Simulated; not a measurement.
# HfBiH2: one candidate of a structure search, part 2 of 3

Aim: relax a trial structure of HfBiH2 and see where it ends.

DFT PBE, scalar-relativistic, plane waves, PAW. The steps go on from the part before.

## (4) Final relaxation

The end of the coarse run is made exact in the group found at a tolerance of 0.06 Å and reduced to its primitive cell.

Input file input.yaml:

```yaml
crystal:
  lattice:
    - [3.7126811935, 0.0, 0.0]
    - [-1.8563405967, 3.2152762297, 0.0]
    - [0.0, 0.0, 4.5233607216]
  atoms:
    - { symbol: Hf, position: [0.3333333333, 0.6666666667, 0.0] }
    - { symbol: Bi, position: [0.6666666667, 0.3333333333, 0.5] }
    - { symbol: H, position: [0.0, 0.0, 0.1728487475] }
    - { symbol: H, position: [0.0, 0.0, 0.8271512525] }
basis:
  ecutwfc: 420
kpoints:
  mp_grid: { grid: [12, 12, 10] }
hamiltonian:
  xc: pbe
scf:
  occupations: { method: gaussian, width: 0.1 }
output:
  forces: true
  stress: true
  eigenvalues: true
  write_density: true
  write_potential: true
  elf: true
  volumetric_format: npy
relax:
  adjacent_minimum: "off"
  f_tol: 0.01
  max_steps: 80
  cell: { stress_tol: 0.05 }
```

Started as:

```console
dft run input.yaml --threads 1 --pin off --max-ram 2560MiB --backend cpu --events-out ev --progress --plain --runs-dir out
```

Output:

```text
Warning: RAYON_NUM_THREADS=1 ignored (pool sized by the plan → 1); use --threads N
[... 10 set-up lines as earlier in the session ...]
Crystal: 4 atoms, lattice volume = 53.997 Å³
Basis set: ecut = 420 eV, 1059 PW (Γ), exchange–correlation on 50×50×64 points (8 copies of the dense FFT grid, shifted against one another)
Bands: 26, of which v1, the nominal top of the filled ones, is band 22 counted from 1 (21 counted from 0)
[... 1 set-up line as earlier in the session ...]
Space group: P-6m2 (ITA 187), of the structure as read, at distance tolerance 3.8e-5 Å
k-points: 114 of 1440 (time reversal used)
[... 10 set-up lines as earlier in the session ...]
SCF iter   1: F=—  HF=-28148.806593 eV  |F-HF|=—  |Δ(HF+E_count)|=         —  Δρ=5.44e-3  dr2=1.66e-2  ethr=1.77e-3  ⟨swp⟩=4.5  Hψ=10558  notcnv=0
preconditioner: auto → Kerker (q_TF=auto, 2.627 Å⁻¹)  [metal: Δε(μ)=0.038 eV  Ē_g=18.302 eV  σ=0.100 eV  W_gap=0.21  n_scr=20 (ndim 8)  ℏωp=32.4 eV  f_vac=0.000  D(μ)=1.26/eV (n_scr^D=8)]
SCF iter   2: F=—  HF=-28148.804742 eV  |F-HF|=—  |Δ(HF+E_count)|=   1.85e-3  Δρ=3.27e-3  dr2=5.99e-3  ethr=3.85e-5  ⟨swp⟩=1.7  Hψ=4034  notcnv=0
SCF iter   3: F=—  HF=-28148.803703 eV  |F-HF|=—  |Δ(HF+E_count)|=   1.04e-3  Δρ=5.51e-4  dr2=2.02e-4  ethr=1.39e-5  ⟨swp⟩=2.0  Hψ=4360  notcnv=0
SCF iter   4: F=—  HF=-28148.803599 eV  |F-HF|=—  |Δ(HF+E_count)|=   1.05e-4  Δρ=3.62e-4  dr2=6.98e-5  ethr=4.70e-7  ⟨swp⟩=2.0  Hψ=5399  notcnv=0
SCF iter   5: F=—  HF=-28148.803570 eV  |F-HF|=—  |Δ(HF+E_count)|=   2.82e-5  Δρ=1.21e-4  dr2=1.02e-5  ethr=1.62e-7  ⟨swp⟩=2.0  Hψ=4421  notcnv=0
SCF iter   6: F=—  HF=-28148.803570 eV  |F-HF|=—  |Δ(HF+E_count)|=   9.45e-7  Δρ=3.26e-5  dr2=7.48e-7  ethr=2.38e-8  ⟨swp⟩=2.0  Hψ=5376  notcnv=0
SCF iter   7: F=-28148.803570 eV  HF=-28148.803570 eV  |F-HF|=1.07e-8  |Δ(HF+E_count)|=   1.01e-8  Δρ=8.32e-6  dr2=4.47e-8  ethr=2.33e-10  ⟨swp⟩=9.1  Hψ=23083  notcnv=0
SCF 1 converged in 7 iterations: F = -28148.803570 eV  dr2 = 4.47e-8
relax step   1: F+E_penalty+E_count = -28148.80356953 eV  Δ(F+E_penalty+E_count) = +0.000e0 eV  max|allowed force component| = 2.473e-2 eV/Å  Δτ_max = 0.0000 Å  P = -0.185 GPa  Ω = 53.997 Å³  (7 SCF iters, dr2 threshold 1.00e-7 eV, accepted)
Crystal: 4 atoms, lattice volume = 53.355 Å³
Basis set: ecut = 420 eV, 1023 PW (Γ), exchange–correlation on 50×50×64 points (8 copies of the dense FFT grid, shifted against one another)
[... 2 set-up lines as earlier in the session ...]
iter 1 solved again at ethr=1.48e-4 eV; its pass at ethr=3.10e-3 eV (dr2=6.38e-2 eV) is discarded
SCF iter   1: F=—  HF=-28148.837380 eV  |F-HF|=—  |Δ(HF+E_count)|=         —  Δρ=6.05e-3  dr2=6.44e-2  ethr=1.48e-4  ⟨swp⟩=1.0  Hψ=16835  notcnv=0
preconditioner: auto → Kerker (q_TF=auto, 2.632 Å⁻¹)  [metal: Δε(μ)=0.010 eV  Ē_g=18.292 eV  σ=0.100 eV  W_gap=0.06  n_scr=20 (ndim 8)  ℏωp=32.6 eV  f_vac=0.000  D(μ)=1.85/eV (n_scr^D=20)]
SCF iter   2: F=—  HF=-28148.827641 eV  |F-HF|=—  |Δ(HF+E_count)|=   9.74e-3  Δρ=3.52e-3  dr2=2.31e-2  ethr=1.48e-4  ⟨swp⟩=1.2  Hψ=2982  notcnv=0
SCF iter   3: F=—  HF=-28148.823086 eV  |F-HF|=—  |Δ(HF+E_count)|=   4.55e-3  Δρ=1.16e-3  dr2=1.25e-3  ethr=5.38e-5  ⟨swp⟩=2.0  Hψ=4375  notcnv=0
SCF iter   4: F=—  HF=-28148.821423 eV  |F-HF|=—  |Δ(HF+E_count)|=   1.66e-3  Δρ=6.47e-4  dr2=2.69e-4  ethr=2.91e-6  ⟨swp⟩=2.0  Hψ=5346  notcnv=0
SCF iter   5: F=—  HF=-28148.821402 eV  |F-HF|=—  |Δ(HF+E_count)|=   2.12e-5  Δρ=2.57e-4  dr2=2.73e-5  ethr=6.26e-7  ⟨swp⟩=2.0  Hψ=5413  notcnv=0
SCF iter   6: F=—  HF=-28148.821369 eV  |F-HF|=—  |Δ(HF+E_count)|=   3.24e-5  Δρ=6.31e-5  dr2=2.42e-6  ethr=6.35e-8  ⟨swp⟩=2.0  Hψ=5407  notcnv=0
SCF iter   7: F=—  HF=-28148.821369 eV  |F-HF|=—  |Δ(HF+E_count)|=   3.43e-7  Δρ=1.92e-5  dr2=2.83e-7  ethr=9.30e-10  ⟨swp⟩=12.2  Hψ=31568  notcnv=0
SCF iter   8: F=-28148.821368 eV  HF=-28148.821369 eV  |F-HF|=4.52e-8  |Δ(HF+E_count)|=   3.75e-7  Δρ=5.62e-6  dr2=1.95e-8  ethr=6.57e-10  ⟨swp⟩=10.7  Hψ=27216  notcnv=0
SCF 2 converged in 8 iterations: F = -28148.821368 eV  dr2 = 1.95e-8
  Residual-converged pass: ⟨swp⟩=1.1  Hψ=3437  notcnv=0  max |occ|·‖R‖ = 7.1e-9 eV (tolerance 1.0e-8 eV)  dr2=1.95e-8  dr2_onsite=9.88e-8  max |Δocc| = 8.1e-11
relax step   2: F+E_penalty+E_count = -28148.82136847 eV  Δ(F+E_penalty+E_count) = -1.780e-2 eV  max|allowed force component| = 2.286e-2 eV/Å  Δτ_max = 0.0254 Å  P = +1.246 GPa  Ω = 53.355 Å³  energy of the carried Pulay correction = +3.900e-4 eV  (8 SCF iters, dr2 threshold 4.00e-7 eV, accepted)
Crystal: 4 atoms, lattice volume = 55.704 Å³
Basis set: ecut = 420 eV, 1061 PW (Γ), exchange–correlation on 50×50×64 points (8 copies of the dense FFT grid, shifted against one another)
iter 1 solved again at ethr=2.59e-5 eV; its pass at ethr=3.10e-3 eV (dr2=1.11e-2 eV) is discarded
SCF iter   1: F=—  HF=-28148.828914 eV  |F-HF|=—  |Δ(HF+E_count)|=         —  Δρ=3.84e-3  dr2=1.16e-2  ethr=2.59e-5  ⟨swp⟩=2.1  Hψ=18610  notcnv=0
preconditioner: auto → Kerker (q_TF=auto, 2.613 Å⁻¹)  [metal: Δε(μ)=0.003 eV  Ē_g=18.232 eV  σ=0.100 eV  W_gap=0.02  n_scr=22 (ndim 8)  ℏωp=31.9 eV  f_vac=0.000  D(μ)=2.85/eV (n_scr^D=22)]
SCF iter   2: F=—  HF=-28148.826811 eV  |F-HF|=—  |Δ(HF+E_count)|=   2.10e-3  Δρ=2.18e-3  dr2=3.17e-3  ethr=2.59e-5  ⟨swp⟩=1.8  Hψ=3106  notcnv=0
SCF iter   3: F=—  HF=-28148.826326 eV  |F-HF|=—  |Δ(HF+E_count)|=   4.85e-4  Δρ=4.82e-4  dr2=1.30e-4  ethr=7.38e-6  ⟨swp⟩=2.1  Hψ=4709  notcnv=0
SCF iter   4: F=—  HF=-28148.826303 eV  |F-HF|=—  |Δ(HF+E_count)|=   2.36e-5  Δρ=3.24e-4  dr2=7.25e-5  ethr=3.02e-7  ⟨swp⟩=3.0  Hψ=5798  notcnv=0
SCF iter   5: F=—  HF=-28148.826275 eV  |F-HF|=—  |Δ(HF+E_count)|=   2.74e-5  Δρ=9.42e-5  dr2=5.29e-6  ethr=1.69e-7  ⟨swp⟩=2.0  Hψ=5242  notcnv=0
SCF iter   6: F=—  HF=-28148.826275 eV  |F-HF|=—  |Δ(HF+E_count)|=   3.22e-8  Δρ=2.64e-5  dr2=5.07e-7  ethr=1.23e-8  ⟨swp⟩=2.0  Hψ=5341  notcnv=0
SCF iter   7: F=-28148.826275 eV  HF=-28148.826275 eV  |F-HF|=1.68e-8  |Δ(HF+E_count)|=   1.09e-7  Δρ=6.52e-6  dr2=3.28e-8  ethr=9.30e-10  ⟨swp⟩=12.5  Hψ=30633  notcnv=0
SCF 3 converged in 7 iterations: F = -28148.826275 eV  dr2 = 3.28e-8
  Residual-converged pass: ⟨swp⟩=1.1  Hψ=3428  notcnv=0  max |occ|·‖R‖ = 7.0e-9 eV (tolerance 1.0e-8 eV)  dr2=3.28e-8  dr2_onsite=1.13e-8  max |Δocc| = 7.8e-10
relax step   3: F+E_penalty+E_count = -28148.82627531 eV  Δ(F+E_penalty+E_count) = -4.907e-3 eV  max|allowed force component| = 4.172e-2 eV/Å  Δτ_max = 0.0208 Å  P = -2.053 GPa  Ω = 55.704 Å³  energy of the carried Pulay correction = -1.016e-3 eV  (7 SCF iters, dr2 threshold 4.00e-7 eV, accepted)
[... from here on, the SCF cycles and remarks between the steps are left out ...]
relax step   4: F+E_penalty+E_count = -28148.91611182 eV  Δ(F+E_penalty+E_count) = -8.984e-2 eV  max|allowed force component| = 3.519e-2 eV/Å  Δτ_max = 0.0130 Å  P = -1.723 GPa  Ω = 56.078 Å³  energy of the carried Pulay correction = -1.234e-3 eV  (7 SCF iters, dr2 threshold 4.00e-7 eV, accepted)
relax step   5: F+E_penalty+E_count = -28149.08098106 eV  Δ(F+E_penalty+E_count) = -1.649e-1 eV  max|allowed force component| = 1.719e-2 eV/Å  Δτ_max = 0.0108 Å  P = -0.346 GPa  Ω = 55.595 Å³  energy of the carried Pulay correction = -9.518e-4 eV  (7 SCF iters, dr2 threshold 4.00e-7 eV, accepted)
relax step   6: F+E_penalty+E_count = -28149.24761846 eV  Δ(F+E_penalty+E_count) = -1.666e-1 eV  max|allowed force component| = 2.264e-2 eV/Å  Δτ_max = 0.0098 Å  P = +0.674 GPa  Ω = 55.254 Å³  energy of the carried Pulay correction = -7.508e-4 eV  (7 SCF iters, dr2 threshold 4.00e-7 eV, accepted)
relax step   7: F+E_penalty+E_count = -28149.35731829 eV  Δ(F+E_penalty+E_count) = -1.097e-1 eV  max|allowed force component| = 9.693e-3 eV/Å  Δτ_max = 0.0035 Å  P = +1.059 GPa  Ω = 55.021 Å³  energy of the carried Pulay correction = -6.131e-4 eV  (7 SCF iters, dr2 threshold 4.00e-7 eV, accepted)
relax step   8: F+E_penalty+E_count = -28149.31660921 eV  Δ(F+E_penalty+E_count) = +4.071e-2 eV  max|allowed force component| = 2.572e-1 eV/Å  Δτ_max = 0.0517 Å  P = -4.308 GPa  Ω = 57.816 Å³  energy of the carried Pulay correction = -2.229e-3 eV  (8 SCF iters, dr2 threshold 4.00e-7 eV, rejected (line search))
relax step   9: F+E_penalty+E_count = -28149.36929817 eV  Δ(F+E_penalty+E_count) = -1.198e-2 eV  max|allowed force component| = 1.133e-2 eV/Å  Δτ_max = 0.0026 Å  P = -0.030 GPa  Ω = 55.471 Å³  energy of the carried Pulay correction = -8.788e-4 eV  (11 SCF iters, accepted)
relax step  10: F+E_penalty+E_count = -28149.36941524 eV  Δ(F+E_penalty+E_count) = -1.171e-4 eV  max|allowed force component| = 5.035e-4 eV/Å  Δτ_max = 0.0017 Å  P = -0.022 GPa  Ω = 55.466 Å³  energy of the carried Pulay correction = -8.760e-4 eV  (4 SCF iters, dr2 threshold 1.23e-7 eV, accepted)
relax step  11: F+E_penalty+E_count = -28149.48580177 eV  Δ(F+E_penalty+E_count) = -1.164e-1 eV  max|allowed force component| = 9.589e-3 eV/Å  Δτ_max = 0.0000 Å  P = +2.504 GPa  Ω = 55.466 Å³  stress off target by 7.09e0 GPa  SCF on the basis re-selected at this cell (its energy is not comparable with the rows above)  (9 SCF iters)
relax step  12: F+E_penalty+E_count = -28149.53749546 eV  Δ(F+E_penalty+E_count) = -5.169e-2 eV  max|allowed force component| = 3.992e-2 eV/Å  Δτ_max = 0.0028 Å  P = +1.266 GPa  Ω = 56.575 Å³  energy of the carried Pulay correction = -7.392e-4 eV  (6 SCF iters, dr2 threshold 4.00e-7 eV, accepted)
relax step  13: F+E_penalty+E_count = -28149.55615252 eV  Δ(F+E_penalty+E_count) = -1.866e-2 eV  max|allowed force component| = 1.685e-2 eV/Å  Δτ_max = 0.0156 Å  P = +0.340 GPa  Ω = 57.758 Å³  energy of the carried Pulay correction = -1.599e-3 eV  (7 SCF iters, dr2 threshold 4.00e-7 eV, accepted)
relax step  14: F+E_penalty+E_count = -28149.55652314 eV  Δ(F+E_penalty+E_count) = -3.706e-4 eV  max|allowed force component| = 1.027e-2 eV/Å  Δτ_max = 0.0020 Å  P = +0.001 GPa  Ω = 58.044 Å³  energy of the carried Pulay correction = -1.823e-3 eV  (5 SCF iters, dr2 threshold 4.00e-7 eV, accepted)
relax step  15: F+E_penalty+E_count = -28149.55653253 eV  Δ(F+E_penalty+E_count) = -9.391e-6 eV  max|allowed force component| = 1.361e-4 eV/Å  Δτ_max = 0.0017 Å  P = +0.005 GPa  Ω = 58.071 Å³  energy of the carried Pulay correction = -1.844e-3 eV  (5 SCF iters, dr2 threshold 6.60e-9 eV, accepted)
Basis set: ecut = 420 eV, 1161 PW (Γ), exchange–correlation on 48×48×90 points (8 copies of the dense FFT grid, shifted against one another)
iter 1 solved again at ethr=2.34e-8 eV; its pass at ethr=3.10e-3 eV (dr2=1.01e-5 eV) is discarded
SCF iter   1: F=—  HF=-28149.558063 eV  |F-HF|=—  |Δ(HF+E_count)|=         —  Δρ=4.55e-4  dr2=4.06e-6  ethr=2.34e-8  ⟨swp⟩=4.0  Hψ=20577  notcnv=0
preconditioner: auto → Kerker (q_TF=auto, 2.595 Å⁻¹)  [metal: Δε(μ)=0.019 eV  Ē_g=15.508 eV  σ=0.100 eV  W_gap=0.11  n_scr=22 (ndim 8)  ℏωp=28.8 eV  f_vac=0.000  D(μ)=1.97/eV (n_scr^D=22)]
SCF iter   2: F=—  HF=-28149.558421 eV  |F-HF|=—  |Δ(HF+E_count)|=   3.58e-4  Δρ=2.33e-4  dr2=1.14e-6  ethr=9.44e-9  ⟨swp⟩=2.0  Hψ=4160  notcnv=0
SCF iter   3: F=—  HF=-28149.558539 eV  |F-HF|=—  |Δ(HF+E_count)|=   1.18e-4  Δρ=5.77e-5  dr2=9.88e-8  ethr=2.66e-9  ⟨swp⟩=2.0  Hψ=4609  notcnv=0
SCF iter   4: F=—  HF=-28149.558546 eV  |F-HF|=—  |Δ(HF+E_count)|=   7.13e-6  Δρ=3.72e-6  dr2=1.37e-9  ethr=2.30e-10  ⟨swp⟩=2.0  Hψ=5412  notcnv=0
SCF iter   5: F=—  HF=-28149.558546 eV  |F-HF|=—  |Δ(HF+E_count)|=   1.57e-8  Δρ=8.34e-7  dr2=7.02e-11  ethr=3.18e-12  ⟨swp⟩=2.1  Hψ=5537  notcnv=0
SCF iter   6: F=-28149.558546 eV  HF=-28149.558546 eV  |F-HF|=1.82e-11  |Δ(HF+E_count)|=   1.25e-9  Δρ=1.36e-7  dr2=8.31e-12  ethr=1.00e-12  ⟨swp⟩=6.4  Hψ=15866  notcnv=0
SCF 16 converged in 6 iterations: F = -28149.558546 eV  dr2 = 8.31e-12
relax step  16: F+E_penalty+E_count = -28149.55854640 eV  Δ(F+E_penalty+E_count) = -2.014e-3 eV  max|allowed force component| = 2.580e-4 eV/Å  Δτ_max = 0.0000 Å  P = -0.005 GPa  Ω = 58.071 Å³  stress off target by 3.07e-2 GPa  SCF on the basis re-selected at this cell (its energy is not comparable with the rows above)  (6 SCF iters)
basis re-selected at this cell: Δ(F+E_penalty+E_count) = -2.014e-3 eV, ΔP = -0.010 GPa vs the last step (what re-selecting the basis moved, of the pressure what is left beyond the Pulay correction that the steps carried, after the strain that the cell walked since its last selection, with what the two solves' SCF thresholds leave and, on support functions, any second-order correction that the steps lacked; it is no measure of the basis error at this ecutwfc). The dense FFT grid was sized anew with the basis: this SCF ran on 24×24×45 points, the steps before it on 24×24×40, so part of this shift can come from that change (see relax.cell in the input reference). This SCF's stress stands 3.07e-2 GPa from its target on what of the cell is left free (relax.cell.stress_tol is 5.00e-2 GPa) and its largest allowed force component is 2.58e-4 eV/Å (relax.f_tol is 1.00e-2 eV/Å): within both
SCF converged after 6 iterations
Free energy (F): -28149.558546 eV
Harris-Foulkes:  -28149.558546 eV  (|F-HF|=1.82e-11)
Internal energy: -28149.548714 eV  (E = F + TS)
E sigma→0 (E₀):  -28149.553630 eV
Entropy (-TS):   -0.009833 eV (-2.458 meV/atom)
Fermi energy:    14.596519 eV
--- Per-component energies (eV) ---
  E_band       = -144.569638
  E_kinetic    = 751.047014
  E_local      = -7714.786856  (includes V_loc(G=0)·N_el)
  E_nonlocal   = -682.105513
  E_hartree    = 3397.741564
  E_xc         = -469.253257
  E_vxc        = -433.779878  (∫ρ·V_xc dr)
  E_paw        = -17589.905359  (= ΣΔE_a)
  E_vpaw       = 1139.575019  (= ΣTr[D̂ρ^β])
  E_aug_tail   = -0.002730  (compensation charges beyond the density's cutoff)
  E_ewald      = -5842.283577
  E_smearing   = -0.009833  (= −TS)
  E_closure    = 0.000000  (closes the sum)
  Σ components = -28149.558546   (vs F -28149.558546, Δ=0.00e0)
--- Forces (eV/Å), atoms counted from 1 ---
  atom   1  Hf    -0.00000000     0.00000000     0.00000000
  atom   2  Bi     0.00000000     0.00000000     0.00000000
  atom   3  H      0.00000000     0.00000000    -0.00025800
  atom   4  H     -0.00000000     0.00000000     0.00025800
  max |Σ_I F_I| component: 3.72e-17 eV/Å
--- Stress (GPa, compression-positive) ---
       -0.023224       0.000000       0.000000
        0.000000      -0.023224       0.000000
        0.000000       0.000000       0.030688
  P = ⅓ Tr σ = -0.0053 GPa (-0.053 kbar)
--- Band table (eV; the first three rows and the last of 114) ---
  k-point 0: bands = ["-47.9570", "-16.8194", "-16.2872", "-16.2872", "-8.5601", "-8.5601", "-8.5444", "-8.3723", "-8.3723", "1.0580", "2.0100", "2.0587", "2.0587", "2.0822", "2.0822", "2.1164", "2.1993", "6.5329", "8.6846", "15.0462", "15.4195", "15.4195", "16.4862", "17.7036", "17.7036", "20.0562"]
  k-point 1: bands = ["-47.9570", "-16.8195", "-16.2872", "-16.2872", "-8.5601", "-8.5601", "-8.5443", "-8.3723", "-8.3723", "1.0729", "2.0101", "2.0587", "2.0587", "2.0821", "2.0821", "2.1161", "2.1993", "6.3761", "8.9117", "14.7159", "15.4227", "15.4227", "16.7699", "17.6970", "17.6970", "20.0779"]
  k-point 2: bands = ["-47.9570", "-16.8197", "-16.2872", "-16.2872", "-8.5601", "-8.5601", "-8.5440", "-8.3722", "-8.3722", "1.1131", "2.0101", "2.0587", "2.0587", "2.0821", "2.0821", "2.1153", "2.1993", "6.0478", "9.4544", "14.0553", "15.4311", "15.4311", "17.2812", "17.6798", "17.6798", "20.1489"]
  k-point 113: bands = ["-47.9284", "-16.7380", "-16.6280", "-16.5856", "-8.4632", "-8.4626", "-8.4409", "-8.4399", "-8.3649", "2.0393", "2.0405", "2.0416", "2.0786", "2.0909", "2.1476", "2.1808", "5.0486", "8.7053", "9.3590", "11.2282", "12.8387", "13.2304", "14.7170", "14.8870", "16.8694", "18.9476"]
--- Relaxed structure (14 steps of the walk, 13 accepted, 2 SCFs on fresh bases) ---
  F+E_penalty+E_count = -28149.55854640 eV   max|allowed force component| = 2.580e-4 eV/Å   (the final SCF, on the basis selected at the relaxed cell)
  cell:  # Å, volume = 58.0712 Å³
    - [3.2838837027849985, -2.553339624845521e-11, 0.0]
    - [-1.6419418513703865, 2.843926709698282, 0.0]
    - [0.0, 0.0, 6.218059488715445]
  atoms:
    - { symbol: Hf, position: [0.33333333333333337, 0.6666666666666666, -3.835032363643115e-19] }
    - { symbol: Bi, position: [0.6666666666666667, 0.3333333333333333, 0.5] }
    - { symbol: H, position: [-7.22136089600256e-34, -1.487500820105156e-33, 0.15107819780903042] }
    - { symbol: H, position: [3.2500186753326315e-34, -5.690439378871782e-34, 0.8489218021909697] }
```

It took 6.6 min on 1 thread of Arm Neoverse V1, shared host; peak memory 0.48 GiB.

Step by step:

```csv
step,E - E(step 1) (eV/cell),largest force component (eV/Å),pressure (GPa),volume (Å³)
1,0.0000,0.0247,-0.19,54.00
2,-0.0178,0.0229,1.25,53.36
3,-0.0227,0.0417,-2.05,55.70
4,-0.1125,0.0352,-1.72,56.08
5,-0.2774,0.0172,-0.35,55.60
6,-0.4440,0.0226,0.67,55.25
7,-0.5537,0.0097,1.06,55.02
8,-0.5130,0.2572,-4.31,57.82
9,-0.5657,0.0113,-0.03,55.47
10,-0.5658,0.0005,-0.02,55.47
11,-0.6822,0.0096,2.50,55.47
12,-0.7339,0.0399,1.27,56.58
13,-0.7526,0.0169,0.34,57.76
14,-0.7530,0.0103,0.00,58.04
15,-0.7530,0.0001,0.01,58.07
16,-0.7550,0.0003,-0.01,58.07
```

Step 1 is the start. Steps 11, 16 each repeat the geometry before them on a plane-wave basis chosen anew, so the energy can jump there without any move. Step 8 was tried and not accepted.

|  | before | after | change |
| --- | --- | --- | --- |
| a (Å) | 3.713 | 3.284 | -11.5 % |
| b (Å) | 3.713 | 3.284 | -11.5 % |
| c (Å) | 4.523 | 6.218 | +37.5 % |
| volume (Å³/atom) | 13.50 | 14.52 | +7.5 % |
| shortest distance (Å) | 1.564 | 1.879 | +20.2 % |
| space group (0.01 Å) | P-6m2 | P-6m2 | same |

Forces and stress were held to the start's 12 operations: a distortion of lower symmetry was not tested.

Density in a lattice plane of the grid's cell (edges 3.28 and 6.22 Å, at 1.000 of the third edge), which holds H.

Ten even steps from '0' (0.09 e/Å³) to '9' (1.75 e/Å³):
```
211112321111
531101110113
952000000025
431000000013
100000000000
000000000000
000000000000
000011211000
000123332100
000123432100
000123332100
000011211000
000000000000
000000000000
100000000000
431000000013
952000000025
531101110113
211112321111
110123532101
```
Columns run along the first of these edges and rows up along the second, over one cell in 12 and 20 even steps from the bottom left corner. Atoms in the plane (fractional): H at (1.00, 0.15), H at (0.00, 0.85).

ELF in the same plane.

Ten even steps from '0' (0.10) to '9' (1.00):
```
653001110035
997200000279
998410001489
998410001489
763111111136
110012221001
000122322100
001233333210
112233333221
122333333322
112233333221
001233333210
000122322100
110012221001
763111111136
998410001489
998410001489
997200000279
653001110035
321002220012
```
Columns run along the first of these edges and rows up along the second, over one cell in 12 and 20 even steps from the bottom left corner. Atoms in the plane (fractional): H at (1.00, 0.15), H at (0.00, 0.85).

Both are smooth fields of the valence electrons: close to the nuclei they are not physical.

Outside the cores ELF peaks at 1.00 at H; 0.69 between the atoms, 1.8 Å from Hf.

## (5) Changing settings: hubbard.sites [{species: Hf, l: d, u_eff: 8.0}], hubbard.double_counting fll

Input file input.yaml:

```yaml
crystal:
  lattice:
    - [3.2838837028, 0.0, 0.0]
    - [-1.6419418514, 2.8439267097, 0.0]
    - [0.0, 0.0, 6.2180594887]
  atoms:
    - { symbol: Hf, position: [0.3333333333, 0.6666666667, 0.0] }
    - { symbol: Bi, position: [0.6666666667, 0.3333333333, 0.5] }
    - { symbol: H, position: [0.0, 0.0, 0.1510781978] }
    - { symbol: H, position: [0.0, 0.0, 0.8489218022] }
basis:
  ecutwfc: 420
kpoints:
  mp_grid: { grid: [12, 12, 10] }
hamiltonian:
  xc: pbe
  hubbard: { sites: [{ species: Hf, l: d, u_eff: 8.0 }], double_counting: fll }
scf:
  occupations: { method: gaussian, width: 0.1 }
output:
  forces: true
  eigenvalues: true
  stress: true
```

Started as:

```console
dft run input.yaml --threads 1 --pin off --max-ram 2560MiB --backend cpu --events-out ev --progress --plain --runs-dir out
```

Output, cut to the lines that bear on the results:

```text
Warning: RAYON_NUM_THREADS=1 ignored (pool sized by the plan → 1); use --threads N
Hf: projections on atomic orbitals take those of the free atom [Kr 4d10] 4f14 5s2 5p6 5d2 6s2, of charge +0.00 (hamiltonian.pseudopotentials.projection_atoms); the dataset's partial waves leave at most 4.9e-5 of an orbital's norm unspanned inside its sphere
[...]
  atom   2  Bi     0.00000000    -0.00000000     0.00000000
  atom   3  H      0.00000000    -0.00000000     0.27445747
  atom   4  H      0.00000000    -0.00000000    -0.27445747
[...]
--- Stress (GPa, compression-positive) ---
        4.661338       0.000000       0.000000
        0.000000       4.661338      -0.000000
        0.000000      -0.000000       8.783024
  P = ⅓ Tr σ = 6.0352 GPa (60.352 kbar)
--- Band table (eV; the first three rows and the last of 114) ---
[... band rows left out ...]
[...]
Occupation matrices written to <dir>
```

Wall time 29 s (1 thread of Arm Neoverse V1, shared host); peak memory 0.57 GiB.

| run | ending | energy change | pressure (GPa) | gap (eV) | force (eV/Å) | cycles | time |
| --- | --- | --- | --- | --- | --- | --- | --- |
| step 4 | converged | 0 | 0.0 | 0.00 | 0.00 | - | 6.6 min |
| variant | converged | +1.98 eV/atom (U changed: no physical gain or loss) | 6.0 | 0.00 | 0.27 | 11 | 29 s |

Changing the Hubbard U moves the energy by +1.98 eV/atom, and the pressure goes from 0.0 to 6.0 GPa and the largest force goes from 0.00 to 0.27 eV/Å. The U term adds an energy of its own, so the shift says nothing about which run is better.

(Part 2 of 3 ends here.)
